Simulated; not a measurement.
# Triethylaluminium (C6H15Al): a spread of methods and bases, part 2 of 2

Gaussian basis; the settings change from run to run. Earlier steps stand in the parts before.

### Step 8. PBE0/aug-cc-pVTZ

Input file in.yaml:

```yaml
crystal:
  periodic: [false, false, false]
  atoms:
    - {symbol: C, position_ang: [1.054540, -2.214220, -1.697824]}
    - {symbol: C, position_ang: [1.404020, -0.868545, -1.063675]}
    - {symbol: Al, position_ang: [-0.005535, -0.000585, 0.000143]}
    - {symbol: C, position_ang: [-1.767923, -0.856503, 0.182689]}
    - {symbol: C, position_ang: [-2.807800, -0.114636, 1.021416]}
    - {symbol: C, position_ang: [0.347213, 1.724011, 0.879610]}
    - {symbol: C, position_ang: [1.740072, 2.321965, 0.685246]}
    - {symbol: H, position_ang: [1.884366, -2.633107, -2.276165]}
    - {symbol: H, position_ang: [0.782123, -2.957720, -0.943284]}
    - {symbol: H, position_ang: [0.200329, -2.131751, -2.375957]}
    - {symbol: H, position_ang: [2.291315, -0.971431, -0.423301]}
    - {symbol: H, position_ang: [1.721111, -0.156756, -1.839099]}
    - {symbol: H, position_ang: [-2.157541, -1.036987, -0.829190]}
    - {symbol: H, position_ang: [-1.607768, -1.866386, 0.586162]}
    - {symbol: H, position_ang: [-3.021481, 0.877960, 0.614563]}
    - {symbol: H, position_ang: [-3.760813, -0.650584, 1.077533]}
    - {symbol: H, position_ang: [-2.464327, 0.037504, 2.048681]}
    - {symbol: H, position_ang: [-0.419730, 2.434603, 0.540308]}
    - {symbol: H, position_ang: [0.135222, 1.600982, 1.951215]}
    - {symbol: H, position_ang: [2.521936, 1.654418, 1.058747]}
    - {symbol: H, position_ang: [1.861175, 3.279286, 1.202489]}
    - {symbol: H, position_ang: [1.960193, 2.498282, -0.371608]}
basis:
  gaussian: {orbitals: aug-cc-pVTZ}
hamiltonian: {xc: {name: PBE0}}
```

Started as:

```console
dft run in.yaml --threads 2 --pin off --events-out ev --progress --plain --max-ram 22528MiB --backend cuda --devices 0, --max-vram 18GiB
```

Standard output:

```text
Functional definition: PBE0
  name "PBE0"
  cite "Adamo & Barone, J. Chem. Phys. 110, 6158 (1999) doi:10.1063/1.478522"
  cite "Perdew, Burke & Ernzerhof, Phys. Rev. Lett. 77, 3865 (1996) doi:10.1103/PhysRevLett.77.3865"
  parent pbe
  parameter a = 0.25
  parameter kappa = 0.804
  parameter beta = 0.06672455060314922
  exchange = (1 - a)*pbe_x(kappa = kappa, mu = beta*pi^2/3) + a*exact_x
  correlation = pbe_c(beta = beta)
2497 factors; their error is unknown
mean field evaluation 1: about -13029.3678 eV, gradient 1.1e2 eV
mean field evaluation 2: about -13015.0356 eV, gradient 1.2e2 eV
mean field evaluation 4: about -13055.5357 eV, gradient 2.1e0 eV
mean field evaluation 8: about -13055.5511 eV, gradient 4.2e-2 eV
mean field evaluation 16: about -13055.5214 eV, gradient 8.7e-5 eV
mean field -13055.52141264 eV, -479.7815625644 hartree, gradient 8.7e-5 eV, S^2 0.000000; 0 other end points of the search recorded, 0 dependent functions left out
reference -13055.52147901 eV, -479.7815650032 hartree; 32, 32 occupied and 639, 639 virtual orbitals, 2497 factors
Total energy: -13055.52147901 eV, -479.7815650032 hartree
```

It took 4.1 s on 1 × H100 (card shared with other runs) with 2 threads of AMD EPYC 7R13, shared host; peak host memory 1.2 GiB.

### Step 9. BHLYP/def2-SVP

This run has a point charge of 0.50 e beside it, relativity set to scalar, the search for lower states set to off.

in.yaml, as its differences from that of step 8:

```diff
@@ -26,3 +26,5 @@
 basis:
-  gaussian: {orbitals: aug-cc-pVTZ}
-hamiltonian: {xc: {name: PBE0}}
+  gaussian: {orbitals: def2-SVP, point_charges: [{charge: 0.50, position_ang: [6.863, 0.137, 0.847]}]}
+hamiltonian: {xc: {name: BHLYP}, pseudopotentials: {relativity: scalar}}
+scf: {lower_state_search: off}
+output: {forces: true}
```

Started as:

```console
dft run in.yaml --threads 2 --pin off --events-out ev --progress --plain --max-ram 22528MiB --backend cpu
```

Standard output (excerpt; [...] marks lines left out):

```text
Functional definition: BHLYP
  name "BHLYP"
  cite "Becke, J. Chem. Phys. 98, 1372 (1993) doi:10.1063/1.464304"
  cite "Becke, Phys. Rev. A 38, 3098 (1988) doi:10.1103/PhysRevA.38.3098"
  cite "Lee, Yang & Parr, Phys. Rev. B 37, 785 (1988) doi:10.1103/PhysRevB.37.785"
[...]
1819 factors; integrals over basis functions are off by at most 1.4e-3 eV
[...]
mean field -13066.13288136 eV, -480.1715268471 hartree, gradient 4.6e-6 eV, S^2 0.000000; 0 other end points of the search recorded, 0 dependent functions left out
[...]
reference -13066.13309247 eV, -480.1715346053 hartree; 32, 32 occupied and 145, 145 virtual orbitals, 1819 factors
Total energy: -13066.13309247 eV, -480.1715346053 hartree
Relativity: scalar
Atom 0 at     1.054540    -2.214220    -1.697824 Å, force     0.043789     0.015693     0.006273 eV/Å
[...]
Atom 14 at    -3.021481     0.877960     0.614563 Å, force    -0.024390     0.026153    -0.011976 eV/Å
Atom 15 at    -3.760813    -0.650584     1.077533 Å, force    -0.004029     0.000746     0.001636 eV/Å
Atom 16 at    -2.464327     0.037504     2.048681 Å, force    -0.005102    -0.001061     0.041636 eV/Å
Atom 17 at    -0.419730     2.434603     0.540308 Å, force     0.009988     0.008919    -0.007095 eV/Å
Atom 18 at     0.135222     1.600982     1.951215 Å, force     0.000875     0.008628     0.014977 eV/Å
Atom 19 at     2.521936     1.654418     1.058747 Å, force     0.053468    -0.048105     0.044623 eV/Å
Atom 20 at     1.861175     3.279286     1.202489 Å, force     0.022777     0.019727     0.004354 eV/Å
Atom 21 at     1.960193     2.498282    -0.371608 Å, force     0.009227     0.024457    -0.040192 eV/Å
Dipole moment:    -0.132415    -0.003056    -0.013900 e Å
Checks for a lower state left out: stability, starts, cluster_reference, orbital_swaps, neighbouring_geometries, increment
```

Wall time 4.3 s (2 threads of AMD EPYC 7R13, shared host); peak memory 0.48 GiB.

Largest force 0.182 eV/Å, dipole 0.64 D.

### Step 10. BHLYP/def2-SVP

This run has charge +1, multiplicity 2, a grid of angular degree 23, relativity set to none.

in.yaml, as its differences from that of step 9:

```diff
@@ -26,5 +26,6 @@
 basis:
-  gaussian: {orbitals: def2-SVP, point_charges: [{charge: 0.50, position_ang: [6.863, 0.137, 0.847]}]}
-hamiltonian: {xc: {name: BHLYP}, pseudopotentials: {relativity: scalar}}
-scf: {lower_state_search: off}
+  gaussian: {orbitals: def2-SVP, final_grid: {core_spheres: 8, valence_spheres: 7, degree: 23}}
+total_charge: 1
+magnetization: {spin_polarized: true, initial_magnetization: 1}
+hamiltonian: {xc: {name: BHLYP}, pseudopotentials: {relativity: none}}
 output: {forces: true}
```

Same command.

Standard output (excerpt; [...] marks lines left out):

```text
Functional definition: BHLYP
  name "BHLYP"
  cite "Becke, J. Chem. Phys. 98, 1372 (1993) doi:10.1063/1.464304"
  cite "Becke, Phys. Rev. A 38, 3098 (1988) doi:10.1103/PhysRevA.38.3098"
  cite "Lee, Yang & Parr, Phys. Rev. B 37, 785 (1988) doi:10.1103/PhysRevB.37.785"
[...]
1819 factors; integrals over basis functions are off by at most 1.4e-3 eV
[...]
mean field -13044.18110881 eV, -479.3648140852 hartree, gradient 1.5e-6 eV, S^2 0.771804; 4 other end points of the search recorded, 0 dependent functions left out
[...]
reference -13044.18138932 eV, -479.3648243939 hartree; 32, 31 occupied and 145, 146 virtual orbitals, 1819 factors
Total energy: -13044.18138932 eV, -479.3648243939 hartree
Atom 0 at     1.054540    -2.214220    -1.697824 Å, force    -1.474807     0.364466     0.809232 eV/Å
[...]
Atom 12 at    -2.157541    -1.036987    -0.829190 Å, force     0.013087     0.017538    -0.028752 eV/Å
Atom 13 at    -1.607768    -1.866386     0.586162 Å, force     0.030013    -0.009234     0.016527 eV/Å
Atom 14 at    -3.021481     0.877960     0.614563 Å, force    -0.063674    -0.002766    -0.031742 eV/Å
Atom 15 at    -3.760813    -0.650584     1.077533 Å, force     0.109525    -0.019155    -0.053601 eV/Å
Atom 16 at    -2.464327     0.037504     2.048681 Å, force    -0.035077    -0.045803     0.042283 eV/Å
Atom 17 at    -0.419730     2.434603     0.540308 Å, force    -0.285097    -0.538933    -0.630000 eV/Å
Atom 18 at     0.135222     1.600982     1.951215 Å, force    -0.063077    -0.869859    -0.067834 eV/Å
Atom 19 at     2.521936     1.654418     1.058747 Å, force    -0.005613     0.079557     0.143651 eV/Å
Atom 20 at     1.861175     3.279286     1.202489 Å, force    -0.227011     0.070003     0.130194 eV/Å
Atom 21 at     1.960193     2.498282    -0.371608 Å, force    -0.055466     0.153635     0.018389 eV/Å
Dipole moment:     0.597197     0.167504    -0.134618 e Å
```

Run time: 42 s. Hardware: 2 threads of AMD EPYC 7R13, shared host; peak memory 0.74 GiB.

Largest force 3.322 eV/Å, ⟨S²⟩ 0.772.

### Step 11. All runs side by side

```csv
level,charge,multiplicity,geometry,functions,energy (eV),time
B3LYP/cc-pVDZ,0,1,shaken,177,-13078.099,23 s
PBE/aug-cc-pVTZ,0,1,shaken,671,-13043.664,3.7 s
B3LYP/6-31G*,0,1,relaxed,139,-13065.298,3 s
wB97X-V/STO-3G,0,1,relaxed,54,-12907.533,4.9 s
revPBE/cc-pVDZ,0,1,relaxed,177,-13060.506,3.6 s
SVWN5/def2-TZVPP,0,1,relaxed,438,-12989.347,3.4 s
PBE0/aug-cc-pVTZ,0,1,relaxed,671,-13055.521,4.1 s
BHLYP/def2-SVP,0,1,"relaxed, point charge",177,-13066.133,4.3 s
BHLYP/def2-SVP,1,2,relaxed,177,-13044.181,42 s
```

### Step 12. Summary of results

The summary covers parts 1 to 2.

```
                                         quantity                 value
                                             runs                     9
                                         quickest     B3LYP/6-31G*, 3 s
                                          slowest  BHLYP/def2-SVP, 42 s
spread of total energies, same state and geometry              157.8 eV
                  dipole, same state and geometry        0.00 to 0.00 D
```

In words: Run time spans a factor of 14, from B3LYP/6-31G* to BHLYP/def2-SVP. The jobs differ in tasks and options as well as level. The totals spread over 158 eV; they can't be compared across methods or bases. Some of these runs are scalar-relativistic and others not, which shifts the totals of all-electron atoms past neon by several eV an atom and more; core potentials, where a basis has them, take the core out of the total altogether. At the PBE0-D4/def2-TZVP geometry and in the same state, the sound runs without point charges leave forces up to 0.59 eV/Å (revPBE/cc-pVDZ), against 11.2 eV/Å where the atoms were moved.
